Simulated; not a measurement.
# LiZn3: single points about a listed cell, part 2 of 2

How do energy, forces, pressure and gap of LiZn3 change under further strains and shifts, swapped elements, distortions that keep the symmetry? Each case is one self-consistent run.

DFT PBEsol, scalar-relativistic, plane waves, PAW. Earlier steps stand in the parts before.

**7. A distortion of lower symmetry**

Against the listed cell: strain xx, yy, zz, yz, xz, xy = +2.4, +2.4, +3.9, +0.0, +0.0, +0.0 %; atoms moved by 0.15 Å root mean square, at most 0.20 Å.

File input.yaml:

```yaml
crystal:
  lattice:
    - [2.8644450429, 0.0, 0.0]
    - [-1.4322225214, 2.4806821748, 0.0]
    - [0.0, 0.0, 9.1684543086]
  atoms:
    - { symbol: Li, position: [0.0, 0.0, 0.0120836076] }
    - { symbol: Zn, position: [0.0, 0.0, 0.477035628] }
    - { symbol: Zn, position: [0.66666667, 0.33333333, 0.2402893318] }
    - { symbol: Zn, position: [0.66666667, 0.33333333, 0.7705914326] }
basis:
  ecutwfc: 420
kpoints:
  mp_grid: { grid: [15, 15, 4] }
hamiltonian:
  xc: pbesol
scf:
  occupations: { method: gaussian, width: 0.1 }
output:
  forces: true
  stress: true
  eigenvalues: true
  populations: true
```

On the command line:

```bash
$ dft run input.yaml --threads 1 --pin off --max-ram 1331MiB --backend cpu --events-out ev --progress --plain --runs-dir out
```

The log of the run, shortened:

```text
Warning: RAYON_NUM_THREADS=1 ignored (pool sized by the plan → 1); use --threads N
[...]
Pseudopotentials: kind: paw
Pseudopotential: Li, paw, valence charge 3, recommended cutoff 420 eV (normal), Li.paw
Pseudopotential: Zn, paw, valence charge 12, recommended cutoff 420 eV (normal), Zn.paw
Functional definition: PBEsol
[...]
Crystal: 4 atoms, lattice volume = 65.149 Å³
Basis set: ecut = 420 eV, 1267 PW (Γ), exchange–correlation on 40×40×128 points (8 copies of the dense FFT grid, shifted against one another)
Bands: 24, of which v1, the nominal top of the filled ones, is band 20 counted from 1 (19 counted from 0)
Symmetry: 6 space group operations
Space group: P3m1 (ITA 156), of the structure as read, at distance tolerance 4.0e-5 Å
k-points: 100 of 900 (time reversal used)
[...]
SCF converged after 9 iterations
Free energy (F): -10045.639758 eV
[...]
E sigma→0 (E₀):  -10045.637062 eV
Entropy (-TS):   -0.005392 eV (-1.348 meV/atom)
Fermi energy:    7.647306 eV
[...]
--- Forces (eV/Å), atoms counted from 1 ---
  atom   1  Li    -0.00000000    -0.00000000    -0.20085548
  atom   2  Zn     0.00000000    -0.00000000     0.45578774
  atom   3  Zn    -0.00000000     0.00000000     0.20052520
  atom   4  Zn    -0.00000000     0.00000000    -0.45537671
[...]
--- Stress (GPa, compression-positive) ---
       -6.800127      -0.000000       0.000000
        0.000000      -6.800127       0.000000
        0.000000       0.000000      -5.569509
  P = ⅓ Tr σ = -6.3899 GPa (-63.899 kbar)
--- Band table (eV; the first three rows and the last of 100) ---
[... band rows left out ...]
[...]
--- Löwdin populations: 4 sites ---
  site symbol       q [e]
     0     Li      2.9211
     1     Zn     11.5118
     2     Zn     11.4630
     3     Zn     11.4735
  spilling = 0.041812 (of n_electrons = 39.000000)
```

It took 41 s on 1 thread of an x86-64 CPU, shared host; peak memory 0.4 GiB.

By site:

```csv
atom,Löwdin electrons
Li1,2.92
Zn2,11.51
Zn3,11.46
Zn4,11.47
```

The Löwdin counts miss 1.63 of the 39 electrons, which the atomic orbitals do not span, so they are no charges.

Sizes of the forces (eV/Å): Li1 0.20, Zn2 0.46, Zn3 0.20, Zn4 0.46.

**8. A distortion that keeps the symmetry**

The change: strain xx, yy, zz, yz, xz, xy = +3.2, +3.2, -5.8, +0.0, +0.0, +0.0 %; atoms moved by 0.15 Å root mean square, at most 0.21 Å.

File input.yaml:

```yaml
crystal:
  lattice:
    - [2.8871660754, 0.0, 0.0]
    - [-1.4435830377, 2.5003591661, 0.0]
    - [0.0, 0.0, 8.3133003614]
  atoms:
    - { symbol: Li, position: [0.0, 0.0, 0.0] }
    - { symbol: Zn, position: [0.0, 0.0, 0.5] }
    - { symbol: Zn, position: [0.66666667, 0.33333333, 0.2734163413] }
    - { symbol: Zn, position: [0.66666667, 0.33333333, 0.7265836587] }
basis:
  ecutwfc: 420
kpoints:
  mp_grid: { grid: [18, 18, 6] }
hamiltonian:
  xc: pbesol
scf:
  occupations: { method: gaussian, width: 0.1 }
output:
  forces: true
  stress: true
  eigenvalues: true
```

On the command line:

```bash
$ dft run input.yaml --threads 1 --pin off --max-ram 1331MiB --backend cpu --events-out ev --progress --plain --runs-dir out
```

The log of the run, shortened:

```text
Warning: RAYON_NUM_THREADS=1 ignored (pool sized by the plan → 1); use --threads N
[...]
[... 4 set-up lines as earlier in the session ...]
[...]
Crystal: 4 atoms, lattice volume = 60.013 Å³
Basis set: ecut = 420 eV, 1179 PW (Γ), exchange–correlation on 40×40×120 points (8 copies of the dense FFT grid, shifted against one another)
Bands: 24, of which v1, the nominal top of the filled ones, is band 20 counted from 1 (19 counted from 0)
[... 1 set-up line as earlier in the session ...]
Space group: P-6m2 (ITA 187), of the structure as read, at distance tolerance 3.9e-5 Å
k-points: 148 of 1944 (time reversal used)
[...]
SCF iter   1: F=—  HF=-10045.689737 eV  |F-HF|=—  |Δ(HF+E_count)|=         —  Δρ=5.77e-3  dr2=1.58e-2  ethr=1.77e-3  ⟨swp⟩=5.9  Hψ=17661  notcnv=0
[...]
SCF iter   8: F=-10045.684438 eV  HF=-10045.684438 eV  |F-HF|=1.32e-8  |Δ(HF+E_count)|=   2.31e-7  Δρ=6.87e-6  dr2=3.73e-8  ethr=2.56e-10  ⟨swp⟩=4.4  Hψ=16591  notcnv=0
[...]
SCF converged after 8 iterations
Free energy (F): -10045.684438 eV
[...]
E sigma→0 (E₀):  -10045.681195 eV
Entropy (-TS):   -0.006486 eV (-1.621 meV/atom)
Fermi energy:    8.675261 eV
[...]
--- Forces (eV/Å), atoms counted from 1 ---
  atom   1  Li    -0.00000000    -0.00000000     0.00000000
  atom   2  Zn     0.00000000    -0.00000000     0.00000000
  atom   3  Zn     0.00000000     0.00000000    -0.97065981
  atom   4  Zn    -0.00000000     0.00000000     0.97065981
[...]
--- Stress (GPa, compression-positive) ---
       -2.140129      -0.000000       0.000000
        0.000000      -2.140129       0.000000
        0.000000       0.000000       6.053845
  P = ⅓ Tr σ = 0.5912 GPa (5.912 kbar)
--- Band table (eV; the first three rows and the last of 148) ---
[... band rows left out ...]
[...]
```

Wall time 45 s (1 thread of an x86-64 CPU, shared host); peak memory 0.45 GiB.

**9. A change within the space group**

What differs from the listed cell: strain xx, yy, zz, yz, xz, xy = -0.2, -0.2, -1.7, +0.0, +0.0, +0.0 %; atoms moved by 0.25 Å root mean square, at most 0.35 Å.

File input.yaml:

```yaml
crystal:
  lattice:
    - [2.7939314938, 0.0, 0.0]
    - [-1.3969657469, 2.41961565, 0.0]
    - [0.0, 0.0, 8.6812072206]
  atoms:
    - { symbol: Li, position: [0.0, 0.0, 0.0] }
    - { symbol: Zn, position: [0.0, 0.0, 0.5] }
    - { symbol: Zn, position: [0.66666667, 0.33333333, 0.2093300979] }
    - { symbol: Zn, position: [0.66666667, 0.33333333, 0.7906699021] }
basis:
  ecutwfc: 420
kpoints:
  mp_grid: { grid: [18, 18, 6] }
hamiltonian:
  xc: pbesol
scf:
  occupations: { method: gaussian, width: 0.1 }
output:
  forces: true
  stress: true
  eigenvalues: true
  write_density: true
  write_potential: true
  elf: true
  volumetric_format: npy
```

On the command line:

```bash
$ dft run input.yaml --threads 1 --pin off --max-ram 1331MiB --backend cpu --events-out ev --progress --plain --runs-dir out
```

The log of the run:

```text
Warning: RAYON_NUM_THREADS=1 ignored (pool sized by the plan → 1); use --threads N
[... 7 set-up lines as earlier in the session ...]
Crystal: 4 atoms, lattice volume = 58.687 Å³
Basis set: ecut = 420 eV, 1157 PW (Γ), exchange–correlation on 40×40×120 points (8 copies of the dense FFT grid, shifted against one another)
Bands: 24, of which v1, the nominal top of the filled ones, is band 20 counted from 1 (19 counted from 0)
[... 2 set-up lines as earlier in the session ...]
k-points: 148 of 1944 (time reversal used)
[... 9 set-up lines as earlier in the session ...]
SCF iter   1: F=—  HF=-10045.521448 eV  |F-HF|=—  |Δ(HF+E_count)|=         —  Δρ=2.92e-3  dr2=1.90e-2  ethr=1.77e-3  ⟨swp⟩=5.8  Hψ=16614  notcnv=0
preconditioner: auto → none  [metal: Δε(μ)=0.026 eV  Ē_g=10.706 eV  σ=0.100 eV  W_gap=0.15  n_scr=6 (ndim 8)  ℏωp=29.5 eV  f_vac=0.000  D(μ)=1.09/eV (n_scr^D=4)  sad-step TF]
SCF iter   2: F=—  HF=-10045.516633 eV  |F-HF|=—  |Δ(HF+E_count)|=   4.82e-3  Δρ=1.73e-3  dr2=8.90e-3  ethr=4.87e-5  ⟨swp⟩=1.1  Hψ=4832  notcnv=0
SCF iter   3: F=—  HF=-10045.520057 eV  |F-HF|=—  |Δ(HF+E_count)|=   3.42e-3  Δρ=2.33e-3  dr2=3.57e-2  ethr=2.28e-5  ⟨swp⟩=2.0  Hψ=6862  notcnv=0  recentre
SCF iter   4: F=—  HF=-10045.515348 eV  |F-HF|=—  |Δ(HF+E_count)|=   4.71e-3  Δρ=5.14e-4  dr2=7.77e-4  ethr=2.28e-5  ⟨swp⟩=2.4  Hψ=6885  notcnv=0
SCF iter   5: F=—  HF=-10045.515247 eV  |F-HF|=—  |Δ(HF+E_count)|=   1.01e-4  Δρ=2.90e-4  dr2=2.97e-5  ethr=1.99e-6  ⟨swp⟩=2.3  Hψ=6336  notcnv=0
SCF iter   6: F=—  HF=-10045.515228 eV  |F-HF|=—  |Δ(HF+E_count)|=   1.86e-5  Δρ=9.07e-5  dr2=3.50e-6  ethr=7.61e-8  ⟨swp⟩=2.0  Hψ=6184  notcnv=0
SCF iter   7: F=—  HF=-10045.515228 eV  |F-HF|=—  |Δ(HF+E_count)|=   1.57e-7  Δρ=5.09e-5  dr2=8.25e-7  ethr=8.97e-9  ⟨swp⟩=2.0  Hψ=5955  notcnv=0
SCF iter   8: F=-10045.515228 eV  HF=-10045.515228 eV  |F-HF|=1.25e-8  |Δ(HF+E_count)|=   6.28e-8  Δρ=1.00e-5  dr2=2.86e-8  ethr=2.56e-10  ⟨swp⟩=7.4  Hψ=25837  notcnv=0
SCF 1 converged in 8 iterations: F = -10045.515228 eV  dr2 = 2.86e-8
```

Run time: 57 s. Hardware: 1 thread of an x86-64 CPU, shared host.

It was stopped at the time limit.

**10. Summary of results**

The summary covers parts 1 to 2.

| step | case | energy (meV/atom) | pressure (GPa) | largest force (eV/Å) | gap on the mesh (eV) |
| --- | --- | --- | --- | --- | --- |
| 3 | one element swapped, cell strained: Zn → Ti | n/a | -8.2 | 0.45 | 0.00 |
| 5 | a distortion that keeps the symmetry | +0.0 | -5.7 | 0.22 | 0.00 |
| 6 | a change within a subgroup | +91.0 | 1.9 | 2.17 | 0.00 |
| 7 | a distortion of lower symmetry | +35.3* | -6.4 | 0.46 | 0.00 |
| 8 | a distortion that keeps the symmetry | +24.3 | 0.6 | 0.97 | 0.00 |
| 9 | a change within the space group | timeout |  |  |  |

Energies are counted from step 5, with the smearing taken to zero; a star marks another k mesh, which can shift energies by itself, so starred rows don't rank against the others. Other atoms or functionals have another zero of energy (n/a). A gap of 0.00 means none on the mesh at this level.

**Reading.** Among the distorted cells of the listed formula and level the largest force, 2.17 eV/Å, acts on Zn2 in step 6. The pressure is 1.9 GPa in the smallest cell and -6.4 GPa in the largest; between them shape and moved atoms count too. The distorted cells of the listed formula and level show no gap on the mesh.
